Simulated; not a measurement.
# TiS (triplet): PBE, BLYP, r2SCAN, B97M-V, PBE0, B3LYP over vertical spin and charge gaps, def2-QZVPP

How well do these functionals follow the top wave-function level for TiS (triplet) over vertical spin and charge gaps?

Method: def2-QZVPP, all electrons in the functionals; program: unnamed code, Gaussian basis.

The runs, in order: PBE, BLYP, r2SCAN, B97M-V, PBE0, B3LYP, at charge 0, triplet; charge 0, singlet; charge 0, quintet; charge 1, doublet; charge 1, quartet.

2 further runs of the same task are left out: 2 set aside as unsound or not needed.

## (1) What is computed

The geometry is a PBE0/def2-TZVP stationary point (not a proven minimum).

2 atoms, charge 0, spin multiplicity 3.

Atoms are counted from 1 here; the program's logs count them from 0.

Bond lengths: Ti1–S2 2.066 Å.

No dispersion term is added; B97M-V holds VV10 nonlocal correlation. B3LYP takes the VWN-RPA correlation.

The geometry shown and the zero of energy belong to the point charge 0, triplet. The yardstick, UCCSD(T), and other wave-function levels (R restricted, U unrestricted, valence and pair active spaces) come from earlier runs.

## (2) PBE, charge 0, triplet

in.yaml reads:

```yaml
crystal:
  periodic: [false, false, false]
  atoms:
    - {symbol: Ti, position_ang: [0.000000, 0.000000, 0.000000]}
    - {symbol: S, position_ang: [0.000000, 0.000000, 2.066400]}
basis:
  gaussian: {orbitals: "def2-QZVPP.json"}
magnetization: {spin_polarized: true, initial_magnetization: 2}
hamiltonian: {xc: {name: PBE}}
output: {orbitals: {seedname: orbitals}}
```

Started as:

```console
$ dft run in.yaml --threads 2 --pin off --events-out ev --progress --plain --max-ram 24576MiB --backend cuda --devices 0, --max-vram 18GiB
```

The program printed (excerpt; [...] marks lines left out):

```text
Functional definition: PBE
  name "PBE"
  cite "Perdew, Burke & Ernzerhof, Phys. Rev. Lett. 77, 3865 (1996) doi:10.1103/PhysRevLett.77.3865"
  parent pbe
[...]
792 factors; their error is unknown
[...]
mean field -33940.45195803 eV, -1247.2886037928 hartree, gradient 6.6e-6 eV, S^2 2.035184; 11 other end points of the search recorded, 0 dependent functions left out
reference -33940.45199943 eV, -1247.2886053145 hartree; 20, 18 occupied and 143, 145 virtual orbitals, 792 factors
Total energy: -33940.45199943 eV, -1247.2886053145 hartree
```

Run time: 33 s. Hardware: 1 × H100 (card shared with other runs) with 2 threads of AMD EPYC 7R13, shared host; peak host memory 0.83 GiB.

From the report: ⟨S²⟩ of the determinant 2.035 (pure triplet: 2.00).

## (3) PBE, charge 0, singlet

Changes to in.yaml since step 2:

```diff
@@ -7,3 +7,3 @@
   gaussian: {orbitals: "def2-QZVPP.json"}
-magnetization: {spin_polarized: true, initial_magnetization: 2}
+magnetization: {spin_polarized: true, initial_magnetization: 0}
 hamiltonian: {xc: {name: PBE}}
```

Launched as before.

The program printed (excerpt; [...] marks lines left out):

```text
Functional definition: PBE
  name "PBE"
  cite "Perdew, Burke & Ernzerhof, Phys. Rev. Lett. 77, 3865 (1996) doi:10.1103/PhysRevLett.77.3865"
  parent pbe
[...]
792 factors; their error is unknown
[...]
mean field -33940.15931202 eV, -1247.2778492505 hartree, gradient 1.8e-6 eV, S^2 0.961995; 11 other end points of the search recorded, 0 dependent functions left out
reference -33940.15934917 eV, -1247.2778506159 hartree; 19, 19 occupied and 144, 144 virtual orbitals, 792 factors
Total energy: -33940.15934917 eV, -1247.2778506159 hartree
```

Run time: 32 s. Hardware: 1 × H100 (card shared with other runs) with 2 threads of AMD EPYC 7R13, shared host; peak host memory 0.84 GiB.

From the report: ⟨S²⟩ of the determinant 0.962 (pure singlet: 0.00). The determinant is far from a pure spin state, so its energy mixes those of several spin states (harmless only where they are near-degenerate, as at dissociation).

From charge 0, triplet: +6.7 kcal/mol.

## (4) PBE, charge 0, quintet

Changes to in.yaml since step 3:

```diff
@@ -7,3 +7,3 @@
   gaussian: {orbitals: "def2-QZVPP.json"}
-magnetization: {spin_polarized: true, initial_magnetization: 0}
+magnetization: {spin_polarized: true, initial_magnetization: 4}
 hamiltonian: {xc: {name: PBE}}
```

Same command.

The program printed (excerpt; [...] marks lines left out):

```text
Functional definition: PBE
  name "PBE"
  cite "Perdew, Burke & Ernzerhof, Phys. Rev. Lett. 77, 3865 (1996) doi:10.1103/PhysRevLett.77.3865"
  parent pbe
[...]
792 factors; their error is unknown
[...]
mean field -33937.75499625 eV, -1247.1894922756 hartree, gradient 1.7e-6 eV, S^2 6.007902; 12 other end points of the search recorded, 0 dependent functions left out
reference -33937.75504093 eV, -1247.1894939176 hartree; 21, 17 occupied and 142, 146 virtual orbitals, 792 factors
Total energy: -33937.75504093 eV, -1247.1894939176 hartree
```

Run time: 17 s. Hardware: 1 × H100 (card shared with other runs) with 2 threads of AMD EPYC 7R13, shared host; peak host memory 0.83 GiB.

From the report: ⟨S²⟩ of the determinant 6.008 (pure quintet: 6.00).

From charge 0, triplet: +62.2 kcal/mol.

## (5) PBE, charge 1, doublet

Changes to in.yaml since step 4:

```diff
@@ -7,3 +7,4 @@
   gaussian: {orbitals: "def2-QZVPP.json"}
-magnetization: {spin_polarized: true, initial_magnetization: 4}
+total_charge: 1
+magnetization: {spin_polarized: true, initial_magnetization: 1}
 hamiltonian: {xc: {name: PBE}}
```

Launched as before.

The program printed (excerpt; [...] marks lines left out):

```text
Functional definition: PBE
  name "PBE"
  cite "Perdew, Burke & Ernzerhof, Phys. Rev. Lett. 77, 3865 (1996) doi:10.1103/PhysRevLett.77.3865"
  parent pbe
[...]
792 factors; their error is unknown
[...]
mean field -33933.41373313 eV, -1247.0299537986 hartree, gradient 7.5e-6 eV, S^2 0.788041; 9 other end points of the search recorded, 0 dependent functions left out
reference -33933.41376989 eV, -1247.0299551496 hartree; 19, 18 occupied and 144, 145 virtual orbitals, 792 factors
Total energy: -33933.41376989 eV, -1247.0299551496 hartree
```

Wall time 25 s (1 × H100 (card shared with other runs) with 2 threads of AMD EPYC 7R13, shared host); peak host memory 0.81 GiB.

From the report: ⟨S²⟩ of the determinant 0.788 (pure doublet: 0.75).

From charge 0, triplet: +162.3 kcal/mol.

## (6) PBE, charge 1, quartet

Changes to in.yaml since step 5:

```diff
@@ -8,3 +8,3 @@
 total_charge: 1
-magnetization: {spin_polarized: true, initial_magnetization: 1}
+magnetization: {spin_polarized: true, initial_magnetization: 3}
 hamiltonian: {xc: {name: PBE}}
```

The command is unchanged.

The program printed (excerpt; [...] marks lines left out):

```text
Functional definition: PBE
  name "PBE"
  cite "Perdew, Burke & Ernzerhof, Phys. Rev. Lett. 77, 3865 (1996) doi:10.1103/PhysRevLett.77.3865"
  parent pbe
[...]
792 factors; their error is unknown
[...]
mean field -33931.33400743 eV, -1246.9535252889 hartree, gradient 7.4e-6 eV, S^2 3.759085; 9 other end points of the search recorded, 0 dependent functions left out
reference -33931.33405020 eV, -1246.9535268604 hartree; 20, 17 occupied and 143, 146 virtual orbitals, 792 factors
Total energy: -33931.33405020 eV, -1246.9535268604 hartree
```

Wall time 27 s (1 × H100 (card shared with other runs) with 2 threads of AMD EPYC 7R13, shared host); peak host memory 0.85 GiB.

From the report: ⟨S²⟩ of the determinant 3.759 (pure quartet: 3.75).

From charge 0, triplet: +210.3 kcal/mol.

## (7) BLYP, charge 0, triplet

in.yaml reads:

```yaml
crystal:
  periodic: [false, false, false]
  atoms:
    - {symbol: Ti, position_ang: [0.000000, 0.000000, 0.000000]}
    - {symbol: S, position_ang: [0.000000, 0.000000, 2.066400]}
basis:
  gaussian: {orbitals: "def2-QZVPP.json"}
magnetization: {spin_polarized: true, initial_magnetization: 2}
hamiltonian: {xc: {name: BLYP}}
```

The command is unchanged.

The program printed (excerpt; [...] marks lines left out):

```text
Functional definition: BLYP
  name "BLYP"
  cite "Becke, Phys. Rev. A 38, 3098 (1988) doi:10.1103/PhysRevA.38.3098"
  cite "Lee, Yang & Parr, Phys. Rev. B 37, 785 (1988) doi:10.1103/PhysRevB.37.785"
[...]
792 factors; their error is unknown
[...]
mean field -33952.03379709 eV, -1247.7142285280 hartree, gradient 1.5e-5 eV, S^2 2.023668; 8 other end points of the search recorded, 0 dependent functions left out
reference -33952.03404435 eV, -1247.7142376147 hartree; 20, 18 occupied and 143, 145 virtual orbitals, 792 factors
Total energy: -33952.03404435 eV, -1247.7142376147 hartree
```

Run time: 33 s. Hardware: 1 × H100 (card shared with other runs) with 2 threads of AMD EPYC 7R13, shared host; peak host memory 0.83 GiB.

From the report: ⟨S²⟩ of the determinant 2.024 (pure triplet: 2.00).

## (8) BLYP, charge 0, singlet

Changes to in.yaml since step 7:

```diff
@@ -7,3 +7,3 @@
   gaussian: {orbitals: "def2-QZVPP.json"}
-magnetization: {spin_polarized: true, initial_magnetization: 2}
+magnetization: {spin_polarized: true, initial_magnetization: 0}
 hamiltonian: {xc: {name: BLYP}}
```

Launched as before.

The program printed (excerpt; [...] marks lines left out):

```text
Functional definition: BLYP
  name "BLYP"
  cite "Becke, Phys. Rev. A 38, 3098 (1988) doi:10.1103/PhysRevA.38.3098"
  cite "Lee, Yang & Parr, Phys. Rev. B 37, 785 (1988) doi:10.1103/PhysRevB.37.785"
[...]
792 factors; their error is unknown
[...]
mean field -33951.79041530 eV, -1247.7052844124 hartree, gradient 3.5e-6 eV, S^2 0.959978; 8 other end points of the search recorded, 0 dependent functions left out
reference -33951.79065938 eV, -1247.7052933819 hartree; 19, 19 occupied and 144, 144 virtual orbitals, 792 factors
Total energy: -33951.79065938 eV, -1247.7052933819 hartree
```

Wall time 30 s (1 × H100 (card shared with other runs) with 2 threads of AMD EPYC 7R13, shared host); peak host memory 0.84 GiB.

From the report: ⟨S²⟩ of the determinant 0.960 (pure singlet: 0.00). The determinant is far from a pure spin state, so its energy mixes those of several spin states (harmless only where they are near-degenerate, as at dissociation).

From charge 0, triplet: +5.6 kcal/mol.

## (9) BLYP, charge 0, quintet

Changes to in.yaml since step 8:

```diff
@@ -7,3 +7,3 @@
   gaussian: {orbitals: "def2-QZVPP.json"}
-magnetization: {spin_polarized: true, initial_magnetization: 0}
+magnetization: {spin_polarized: true, initial_magnetization: 4}
 hamiltonian: {xc: {name: BLYP}}
```

Launched as before.

The program printed (excerpt; [...] marks lines left out):

```text
Functional definition: BLYP
  name "BLYP"
  cite "Becke, Phys. Rev. A 38, 3098 (1988) doi:10.1103/PhysRevA.38.3098"
  cite "Lee, Yang & Parr, Phys. Rev. B 37, 785 (1988) doi:10.1103/PhysRevB.37.785"
[...]
792 factors; their error is unknown
[...]
mean field -33949.28305820 eV, -1247.6131407383 hartree, gradient 2.0e-6 eV, S^2 6.005485; 8 other end points of the search recorded, 0 dependent functions left out
reference -33949.28330720 eV, -1247.6131498889 hartree; 21, 17 occupied and 142, 146 virtual orbitals, 792 factors
Total energy: -33949.28330720 eV, -1247.6131498889 hartree
```

Wall time 14 s (1 × H100 (card shared with other runs) with 2 threads of AMD EPYC 7R13, shared host); peak host memory 0.82 GiB.

From the report: ⟨S²⟩ of the determinant 6.005 (pure quintet: 6.00).

From charge 0, triplet: +63.4 kcal/mol.

## (10) BLYP, charge 1, doublet

Changes to in.yaml since step 9:

```diff
@@ -7,3 +7,4 @@
   gaussian: {orbitals: "def2-QZVPP.json"}
-magnetization: {spin_polarized: true, initial_magnetization: 4}
+total_charge: 1
+magnetization: {spin_polarized: true, initial_magnetization: 1}
 hamiltonian: {xc: {name: BLYP}}
```

The command is unchanged.

The program printed (excerpt; [...] marks lines left out):

```text
Functional definition: BLYP
  name "BLYP"
  cite "Becke, Phys. Rev. A 38, 3098 (1988) doi:10.1103/PhysRevA.38.3098"
  cite "Lee, Yang & Parr, Phys. Rev. B 37, 785 (1988) doi:10.1103/PhysRevB.37.785"
[...]
792 factors; their error is unknown
[...]
mean field -33945.07589962 eV, -1247.4585305123 hartree, gradient 1.1e-5 eV, S^2 0.779822; 9 other end points of the search recorded, 0 dependent functions left out
reference -33945.07616111 eV, -1247.4585401218 hartree; 19, 18 occupied and 144, 145 virtual orbitals, 792 factors
Total energy: -33945.07616111 eV, -1247.4585401218 hartree
```

Run time: 21 s. Hardware: 1 × H100 (card shared with other runs) with 2 threads of AMD EPYC 7R13, shared host; peak host memory 0.82 GiB.

From the report: ⟨S²⟩ of the determinant 0.780 (pure doublet: 0.75).

From charge 0, triplet: +160.5 kcal/mol.

## (11) BLYP, charge 1, quartet

Changes to in.yaml since step 10:

```diff
@@ -8,3 +8,3 @@
 total_charge: 1
-magnetization: {spin_polarized: true, initial_magnetization: 1}
+magnetization: {spin_polarized: true, initial_magnetization: 3}
 hamiltonian: {xc: {name: BLYP}}
```

The command is unchanged.

The program printed (excerpt; [...] marks lines left out):

```text
Functional definition: BLYP
  name "BLYP"
  cite "Becke, Phys. Rev. A 38, 3098 (1988) doi:10.1103/PhysRevA.38.3098"
  cite "Lee, Yang & Parr, Phys. Rev. B 37, 785 (1988) doi:10.1103/PhysRevB.37.785"
[...]
792 factors; their error is unknown
[...]
mean field -33943.01909439 eV, -1247.3829443141 hartree, gradient 3.7e-6 eV, S^2 3.756414; 10 other end points of the search recorded, 0 dependent functions left out
reference -33943.01935988 eV, -1247.3829540706 hartree; 20, 17 occupied and 143, 146 virtual orbitals, 792 factors
Total energy: -33943.01935988 eV, -1247.3829540706 hartree
```

It took 18 s on 1 × H100 (card shared with other runs) with 2 threads of AMD EPYC 7R13, shared host; peak host memory 0.83 GiB.

From the report: ⟨S²⟩ of the determinant 3.756 (pure quartet: 3.75).

From charge 0, triplet: +207.9 kcal/mol.

## (12) r2SCAN, charge 0, triplet

in.yaml reads:

```yaml
crystal:
  periodic: [false, false, false]
  atoms:
    - {symbol: Ti, position_ang: [0.000000, 0.000000, 0.000000]}
    - {symbol: S, position_ang: [0.000000, 0.000000, 2.066400]}
basis:
  gaussian: {orbitals: "def2-QZVPP.json"}
magnetization: {spin_polarized: true, initial_magnetization: 2}
hamiltonian: {xc: {name: r2SCAN}}
```

Launched as before.

The program printed (excerpt; [...] marks lines left out):

```text
Functional definition: r2SCAN
  name "r2SCAN"
  cite "Furness, Kaplan, Ning, Perdew & Sun, J. Phys. Chem. Lett. 11, 8208 (2020) doi:10.1021/acs.jpclett.0c02405"
  cite "Furness, Kaplan, Ning, Perdew & Sun, J. Phys. Chem. Lett. 11, 9248 (2020) doi:10.1021/acs.jpclett.0c03077"
  parent r2scan
[...]
792 factors; their error is unknown
[...]
mean field -33949.44529301 eV, -1247.6191027576 hartree, gradient 2.1e-5 eV, S^2 2.055394; 10 other end points of the search recorded, 0 dependent functions left out
reference -33949.44531482 eV, -1247.6191035589 hartree; 20, 18 occupied and 143, 145 virtual orbitals, 792 factors
Total energy: -33949.44531482 eV, -1247.6191035589 hartree
```

It took 20 s on 1 × H100 (card shared with other runs) with 2 threads of AMD EPYC 7R13, shared host; peak host memory 0.84 GiB.

From the report: ⟨S²⟩ of the determinant 2.055 (pure triplet: 2.00).

## (13) r2SCAN, charge 0, singlet

Changes to in.yaml since step 12:

```diff
@@ -7,3 +7,3 @@
   gaussian: {orbitals: "def2-QZVPP.json"}
-magnetization: {spin_polarized: true, initial_magnetization: 2}
+magnetization: {spin_polarized: true, initial_magnetization: 0}
 hamiltonian: {xc: {name: r2SCAN}}
```

Same command.

The program printed (excerpt; [...] marks lines left out):

```text
Functional definition: r2SCAN
  name "r2SCAN"
  cite "Furness, Kaplan, Ning, Perdew & Sun, J. Phys. Chem. Lett. 11, 8208 (2020) doi:10.1021/acs.jpclett.0c02405"
  cite "Furness, Kaplan, Ning, Perdew & Sun, J. Phys. Chem. Lett. 11, 9248 (2020) doi:10.1021/acs.jpclett.0c03077"
  parent r2scan
[...]
792 factors; their error is unknown
[...]
mean field -33948.99857626 eV, -1247.6026862197 hartree, gradient 5.0e-6 eV, S^2 0.990417; 10 other end points of the search recorded, 0 dependent functions left out
reference -33948.99859872 eV, -1247.6026870452 hartree; 19, 19 occupied and 144, 144 virtual orbitals, 792 factors
Total energy: -33948.99859872 eV, -1247.6026870452 hartree
```

Run time: 16 s. Hardware: 1 × H100 (card shared with other runs) with 2 threads of AMD EPYC 7R13, shared host; peak host memory 0.86 GiB.

From the report: ⟨S²⟩ of the determinant 0.990 (pure singlet: 0.00). The determinant is far from a pure spin state, so its energy mixes those of several spin states (harmless only where they are near-degenerate, as at dissociation).

From charge 0, triplet: +10.3 kcal/mol.

## (14) r2SCAN, charge 0, quintet

Changes to in.yaml since step 13:

```diff
@@ -7,3 +7,3 @@
   gaussian: {orbitals: "def2-QZVPP.json"}
-magnetization: {spin_polarized: true, initial_magnetization: 0}
+magnetization: {spin_polarized: true, initial_magnetization: 4}
 hamiltonian: {xc: {name: r2SCAN}}
```

The command is unchanged.

The program printed (excerpt; [...] marks lines left out):

```text
Functional definition: r2SCAN
  name "r2SCAN"
  cite "Furness, Kaplan, Ning, Perdew & Sun, J. Phys. Chem. Lett. 11, 8208 (2020) doi:10.1021/acs.jpclett.0c02405"
  cite "Furness, Kaplan, Ning, Perdew & Sun, J. Phys. Chem. Lett. 11, 9248 (2020) doi:10.1021/acs.jpclett.0c03077"
  parent r2scan
[...]
792 factors; their error is unknown
[...]
mean field -33946.99107374 eV, -1247.5289118630 hartree, gradient 2.5e-6 eV, S^2 6.014703; 19 other end points of the search recorded, 0 dependent functions left out
reference -33946.99109747 eV, -1247.5289127349 hartree; 21, 17 occupied and 142, 146 virtual orbitals, 792 factors
Total energy: -33946.99109747 eV, -1247.5289127349 hartree
```

Wall time 44 s (1 × H100 (card shared with other runs) with 2 threads of AMD EPYC 7R13, shared host); peak host memory 0.87 GiB.

From the report: ⟨S²⟩ of the determinant 6.015 (pure quintet: 6.00).

From charge 0, triplet: +56.6 kcal/mol.

## (15) r2SCAN, charge 1, doublet

Changes to in.yaml since step 14:

```diff
@@ -7,3 +7,4 @@
   gaussian: {orbitals: "def2-QZVPP.json"}
-magnetization: {spin_polarized: true, initial_magnetization: 4}
+total_charge: 1
+magnetization: {spin_polarized: true, initial_magnetization: 1}
 hamiltonian: {xc: {name: r2SCAN}}
```

Launched as before.

The program printed (excerpt; [...] marks lines left out):

```text
Functional definition: r2SCAN
  name "r2SCAN"
  cite "Furness, Kaplan, Ning, Perdew & Sun, J. Phys. Chem. Lett. 11, 8208 (2020) doi:10.1021/acs.jpclett.0c02405"
  cite "Furness, Kaplan, Ning, Perdew & Sun, J. Phys. Chem. Lett. 11, 9248 (2020) doi:10.1021/acs.jpclett.0c03077"
  parent r2scan
[...]
792 factors; their error is unknown
[...]
mean field -33942.32354641 eV, -1247.3573833972 hartree, gradient 1.4e-5 eV, S^2 0.848740; 4 other end points of the search recorded, 0 dependent functions left out
reference -33942.32356003 eV, -1247.3573838979 hartree; 19, 18 occupied and 144, 145 virtual orbitals, 792 factors
Total energy: -33942.32356003 eV, -1247.3573838979 hartree
```

It took 14 s on 1 × H100 (card shared with other runs) with 2 threads of AMD EPYC 7R13, shared host; peak host memory 0.84 GiB.

From the report: ⟨S²⟩ of the determinant 0.849 (pure doublet: 0.75).

From charge 0, triplet: +164.2 kcal/mol.

## (16) r2SCAN, charge 1, quartet

Changes to in.yaml since step 15:

```diff
@@ -8,3 +8,3 @@
 total_charge: 1
-magnetization: {spin_polarized: true, initial_magnetization: 1}
+magnetization: {spin_polarized: true, initial_magnetization: 3}
 hamiltonian: {xc: {name: r2SCAN}}
```

Launched as before.

The program printed (excerpt; [...] marks lines left out):

```text
Functional definition: r2SCAN
  name "r2SCAN"
  cite "Furness, Kaplan, Ning, Perdew & Sun, J. Phys. Chem. Lett. 11, 8208 (2020) doi:10.1021/acs.jpclett.0c02405"
  cite "Furness, Kaplan, Ning, Perdew & Sun, J. Phys. Chem. Lett. 11, 9248 (2020) doi:10.1021/acs.jpclett.0c03077"
  parent r2scan
[...]
792 factors; their error is unknown
[...]
mean field -33940.51307880 eV, -1247.2908499397 hartree, gradient 9.0e-6 eV, S^2 3.768607; 10 other end points of the search recorded, 0 dependent functions left out
reference -33940.51309511 eV, -1247.2908505392 hartree; 20, 17 occupied and 143, 146 virtual orbitals, 792 factors
Total energy: -33940.51309511 eV, -1247.2908505392 hartree
```

Run time: 20 s. Hardware: 1 × H100 (card shared with other runs) with 2 threads of AMD EPYC 7R13, shared host; peak host memory 0.86 GiB.

From the report: ⟨S²⟩ of the determinant 3.769 (pure quartet: 3.75).

From charge 0, triplet: +206.0 kcal/mol.

## (17) B97M-V, charge 0, triplet

in.yaml reads:

```yaml
crystal:
  periodic: [false, false, false]
  atoms:
    - {symbol: Ti, position_ang: [0.000000, 0.000000, 0.000000]}
    - {symbol: S, position_ang: [0.000000, 0.000000, 2.066400]}
basis:
  gaussian: {orbitals: "def2-QZVPP.json"}
magnetization: {spin_polarized: true, initial_magnetization: 2}
hamiltonian: {xc: {name: B97M-V}}
```

The command is unchanged.

The program printed (excerpt; [...] marks lines left out):

```text
Functional definition: B97M-V
  name "B97M-V"
  cite "Mardirossian & Head-Gordon, J. Chem. Phys. 142, 074111 (2015) doi:10.1063/1.4907719"
  cite "Becke, J. Chem. Phys. 107, 8554 (1997) doi:10.1063/1.475007"
  cite "Vydrov & Van Voorhis, J. Chem. Phys. 133, 244103 (2010) doi:10.1063/1.3521275"
  # Of w^i u^j: cxij and so on, Table III.
[...]
  gx(w, u) = cx00 + cx01*u + cx02*u^2 + (cx10 + cx11*u)*w
[...]
  gos(w, u) = cos00 + cos01*u + cos03*u^3 + cos10*w + cos32*w^3*u^2
[...]
      + integral(e_c_pw_mod_opposite_spin*gos(b97_w_opposite, b97_u_opposite)) + vv10(b, c)
792 factors; their error is unknown
[...]
mean field -33942.35451328 eV, -1247.3585214088 hartree, gradient 8.5e-6 eV, S^2 2.070498; 8 other end points of the search recorded, 0 dependent functions left out
reference -33942.35457218 eV, -1247.3585235735 hartree; 20, 18 occupied and 143, 145 virtual orbitals, 792 factors
Total energy: -33942.35457218 eV, -1247.3585235735 hartree
```

Run time: 22 s. Hardware: 1 × H100 (card shared with other runs) with 2 threads of AMD EPYC 7R13, shared host; peak host memory 0.94 GiB.

From the report: ⟨S²⟩ of the determinant 2.070 (pure triplet: 2.00).

(Part 1 of 2 ends here.)
